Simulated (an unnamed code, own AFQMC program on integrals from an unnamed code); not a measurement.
# TiF₃ (quartet): quantum Monte Carlo beside coupled cluster as a fragment species, def2-TZVP, part 2 of 2

unnamed code, Gaussian basis, and an in-house AFQMC program on its integrals; all values are calculated; def2-TZVP, frozen cores. The steps go on from the part before.

### 8 wB97M-V (unrestricted)

Input file in.yaml:

```yaml
crystal:
  periodic: [false, false, false]
  atoms:
    - {symbol: Ti, position_ang: [0.756831, -1.012955, 0.049635]}
    - {symbol: F, position_ang: [1.055772, -1.464659, 1.746469]}
    - {symbol: F, position_ang: [-0.387494, -1.055822, -1.564506]}
    - {symbol: F, position_ang: [1.331790, -0.095864, -1.606698]}
basis:
  gaussian: {orbitals: def2-TZVP}
magnetization: {spin_polarized: true, initial_magnetization: 3}
hamiltonian: {xc: {name: wB97M-V}}
output: {orbitals: {seedname: orbitals}}
```

Run with:

```bash
dft run in.yaml --threads 2 --pin off --events-out ev --progress --plain --max-ram 11520MiB --backend cpu
```

Log, shortened:

```text
Functional definition: wB97M-V
  name "wB97M-V"
  cite "Mardirossian & Head-Gordon, J. Chem. Phys. 144, 214110 (2016) doi:10.1063/1.4952647"
  cite "Becke, J. Chem. Phys. 107, 8554 (1997) doi:10.1063/1.475007"
  cite "Vydrov & Van Voorhis, J. Chem. Phys. 133, 244103 (2010) doi:10.1063/1.3521275"
  # Of w^i u^j: cxij and so on, Table III.
[...]
  gx(w, u) = 1 - cx + cx01*u + cx10*w
  gss(w, u) = css00 + css04*u^4 + css10*w + css20*w^2 + css43*w^4*u^3
  gos(w, u) = cos00 + cos10*w + (cos20 + cos21*u)*w^2 + (cos60 + cos61*u)*w^6
[...]
      + integral(e_c_pw_mod_opposite_spin*gos(b97_w_opposite, b97_u_opposite)) + vv10(b, c)
919 factors; their error is unknown
171 factors; integrals over basis functions are off by at most 6.7e-5 eV
[...]
mean field -31266.13049726 eV, -1149.0091028298 hartree, gradient 4.3e-6 eV, S^2 3.758241; 6 other end points of the search recorded, 0 dependent functions left out
reference -31266.13056039 eV, -1149.0091051500 hartree; 26, 23 occupied and 112, 115 virtual orbitals, 919 factors
Total energy: -31266.13056039 eV, -1149.0091051500 hartree
```

Wall time 43 s (2 threads of AMD EPYC 7R13 (Zen 3), shared host); peak memory 6.1 GiB.

From the report: ⟨S²⟩ of the determinant 3.758 (pure quartet: 3.75).

### 9 B2PLYP (unrestricted)

in.yaml, as its differences from that of step 8:

```diff
@@ -10,3 +10,3 @@
 magnetization: {spin_polarized: true, initial_magnetization: 3}
-hamiltonian: {xc: {name: wB97M-V}}
-output: {orbitals: {seedname: orbitals}}
+hamiltonian: {xc: {name: B2PLYP}}
+correlation: {electrons: outside_noble_gas}
```

Launched as before.

Log, shortened:

```text
Functional definition: B2PLYP
  name "B2PLYP"
  cite "Grimme, J. Chem. Phys. 124, 034108 (2006) doi:10.1063/1.2148954"
  cite "Becke, Phys. Rev. A 38, 3098 (1988) doi:10.1103/PhysRevA.38.3098"
  cite "Lee, Yang & Parr, Phys. Rev. B 37, 785 (1988) doi:10.1103/PhysRevB.37.785"
[...]
1021 factors; integrals over basis functions are off by at most 9.2e-4 eV
[...]
mean field -31251.31794504 eV, -1148.4647515762 hartree, gradient 2.3e-6 eV, S^2 3.768054; 6 other end points of the search recorded, 0 dependent functions left out
12 core orbitals not correlated: weight in the atoms' cores, before any rotation towards them, 0.955 or more for the frozen orbitals, at most 0.035 for the correlated occupied ones
reference -31251.31809663 eV, -1148.4647571471 hartree; 14, 11 occupied and 112, 115 virtual orbitals, 1021 factors
second order -26.98514918 eV of doubles, -0.00000000 eV of singles
Total energy: -31258.60408691 eV, -1148.7325123512 hartree
```

Run time: 16 s. Hardware: 2 threads of AMD EPYC 7R13 (Zen 3), shared host; peak memory 6.1 GiB.

From the report: ⟨S²⟩ of the determinant 3.768 (pure quartet: 3.75).

### 10 CCSD(T) on UHF

in.yaml, as its differences from that of step 9:

```diff
@@ -8,5 +8,4 @@
 basis:
-  gaussian: {orbitals: def2-TZVP}
+  gaussian: {orbitals: "def2-QZVPP.json"}
 magnetization: {spin_polarized: true, initial_magnetization: 3}
-hamiltonian: {xc: {name: B2PLYP}}
-correlation: {electrons: outside_noble_gas}
+correlation: {method: ccsd_t, electrons: outside_noble_gas}
```

Run with:

```bash
dft run in.yaml --threads 2 --pin off --events-out ev --progress --plain --max-ram 34560MiB --backend cuda --devices 0, --max-vram 37GiB
```

Log, shortened:

```text
Functional definition: HF
  name "HF"
  cite "Fock, Z. Phys. 61, 126 (1930) doi:10.1007/BF01340294"
  parent pbe
[...]
1710 factors; integrals over basis functions are off by at most 7.8e-4 eV
[...]
mean field -31210.12512428 eV, -1146.9509433345 hartree, gradient 2.6e-6 eV, S^2 3.771223; 16 other end points of the search recorded, 0 dependent functions left out
determinant -31210.12512428 eV, -1146.9509433345 hartree, with singles and doubles -31234.55553490 eV, -1147.8487443654 hartree
determinant -31210.12430566 eV, -1146.9509132508 hartree, with singles and doubles -31234.55553771 eV, -1147.8487444685 hartree
determinant -31210.03856708 eV, -1146.9477624161 hartree, with singles and doubles -31234.67784659 eV, -1147.8532392371 hartree
determinant -31209.94697648 eV, -1146.9443965238 hartree, with singles and doubles -31234.48012198 eV, -1147.8459729917 hartree
[...]
determinant -31210.03856708 eV, -1146.9477624161 hartree, with singles and doubles -31234.57649676 eV, -1147.8495146996 hartree
determinant -31209.94697648 eV, -1146.9443965238 hartree, with singles and doubles -31234.48757294 eV, -1147.8462468096 hartree
determinant -31209.59007366 eV, -1146.9312805870 hartree, with singles and doubles -31234.11085451 eV, -1147.8324026626 hartree
12 core orbitals not correlated: weight in the atoms' cores, before any rotation towards them, 0.925 or more for the frozen orbitals, at most 0.061 for the correlated occupied ones
reference -31210.03856708 eV, -1146.9477624161 hartree; 14, 11 occupied and 238, 241 virtual orbitals, 1710 factors
second order -24.41682984 eV of doubles, -0.00000000 eV of singles
cycle   1  -23.81622227 eV  change   -6.8e-1 eV  update   9.4e-2
[...]
cycle  22  -24.53793713 eV  change   -9.5e-6 eV  update   7.1e-6
perturbative correction -0.89358789 eV, -0.0328387492 hartree
WARN: these amplitudes may be one of several solutions (largest doubles amplitude 0.04, level shift 3.88 eV)
Total energy: -31235.47009210 eV, -1147.8823537225 hartree
```

It took 1.8 min on 1 × NVIDIA H100 80GB HBM3 with 2 threads of AMD EPYC 7R13 (Zen 3), shared host; peak host memory 6.1 GiB.

From the report: ⟨S²⟩ of the determinant 3.791 (pure quartet: 3.75); correlation -25.4315 eV; T1 0.022; largest double amplitude 0.04. The report flags that the cluster equations may have other roots.

### 11 Phaseless AFQMC, CISD trial on UHF


Run with:

```bash
afqmc ham --method phaseless --trial cisd --walkers 500 --populations 10 --least-time 60 --time-step 0.005 --steps-per-block 50 --equilibration-blocks 40 --max-blocks 4000 --target-error 0.0003 --factor-cut 1e-05 --start spin_pure --seed 4406 --release-times 0.24,0.48,0.8,1.2 --release-step 0.04 --release-every 5 --taylor-order 6
```

Log:

```text
orbitals 126  electrons 14 11  factors 953 of 1021
reference energy -1146.91293362 Eh
CCSD correlation -0.82455561 Eh in 24 cycles, weight of the determinant in the CISD state 0.8236
energy of the start -1147.731294 Eh
 block  time / (1/Eh)  mean weight  energy / Eh
     1     0.250  0.9994  -1147.725609
     2     0.500  0.9997  -1147.744786
     3     0.750  1.0006  -1147.751254
     4     1.000  1.0018  -1147.750042
     5     1.250  1.0004  -1147.758303
     6     1.500  0.9959  -1147.765320
     7     1.750  1.0014  -1147.766678
     8     2.000  0.9989  -1147.758167
     9     2.250  1.0020  -1147.762314
    10     2.500  0.9997  -1147.760138
    13     3.250  1.0006  -1147.757020
    17     4.250  1.0014  -1147.759532
    21     5.250  1.0013  -1147.760967
    25     6.250  1.0003  -1147.767199
    29     7.250  0.9952  -1147.764508
    33     8.250  0.9989  -1147.772864
    37     9.250  0.9991  -1147.761210
    41    10.250  1.0022  -1147.756021
    45    11.250  1.0023  -1147.781628
    49    12.250  1.0020  -1147.770046
    53    13.250  1.0003  -1147.761704
    57    14.250  0.9994  -1147.760061
    61    15.250  1.0024  -1147.764705
    65    16.250  0.9970  -1147.757826
    69    17.250  1.0008  -1147.758398
    73    18.250  0.9989  -1147.764942
    77    19.250  0.9997  -1147.760672
    81    20.250  1.0043  -1147.763631
    85    21.250  0.9991  -1147.764185
    89    22.250  1.0022  -1147.760789
    93    23.250  0.9992  -1147.764202
    97    24.250  1.0016  -1147.762759
   101    25.250  1.0017  -1147.764122
   105    26.250  0.9995  -1147.762158
   109    27.250  1.0005  -1147.771587
   113    28.250  1.0023  -1147.771823
   117    29.250  0.9990  -1147.761989
   121    30.250  1.0012  -1147.762457
   125    31.250  0.9982  -1147.754579
   129    32.250  0.9995  -1147.756334
   133    33.250  0.9992  -1147.774927
   137    34.250  0.9970  -1147.776288
   141    35.250  1.0034  -1147.757850
   145    36.250  0.9991  -1147.755375
   149    37.250  0.9976  -1147.760357
   153    38.250  1.0008  -1147.762825
   157    39.250  1.0004  -1147.754415
   161    40.250  0.9994  -1147.778349
   165    41.250  1.0004  -1147.761317
   169    42.250  1.0000  -1147.759141
   173    43.250  1.0036  -1147.759155
error from the spread of 10 populations
released: time / (1/Eh)  energy / Eh  error  mean overlap
  0.24  -1147.764005  0.001238  0.9938
  0.48  -1147.765684  0.001078  0.9648
  0.80  -1147.767758  0.001652  0.9465
  1.20  -1147.768369  0.003814  0.9054
energy -1147.763086 +/- 0.000566 Eh
```

Energy -31232.2247 ± 0.0154 eV. Caveats: constraint bias not in the error; error above the target; other roots.

### 12 All levels side by side

On the UHF determinant, counted from CCSD(T) (a yardstick, not exact):

```
                                               level  energy (eV)  from CCSD(T) (meV)  statistical error (meV)
                                                  HF  -31209.0908            +23163.6                                  
                                                 MP2  -31231.2364             +1018.1                                  
                                                CCSD  -31231.5281              +726.3                                  
                                             CCSD(T)  -31232.2545                 0.0                                  
Phaseless AFQMC, CISD trial, step 0.005, 500 walkers  -31232.2247               +29.8                     15.4
```

The functionals' totals stand on their own zeros and serve differences with other points: PBE -31256.354 eV; r2SCAN -31265.898 eV; PBE0 -31256.511 eV; B3LYP -31270.368 eV; wB97M-V -31266.131 eV; B2PLYP -31258.604 eV.

### 13 What came out

This closing draws on all 2 parts.

| quantity | value |
| --- | --- |
| Phaseless AFQMC, CISD trial on UHF from CCSD(T) | +29.8 ± 15.4 meV |

**Reading.** On UHF the phaseless walk with the CISD trial lies +29.8 meV from CCSD(T), within three error bars. Error bars are statistical and leave out the constraint, the time step and what remains of the start.
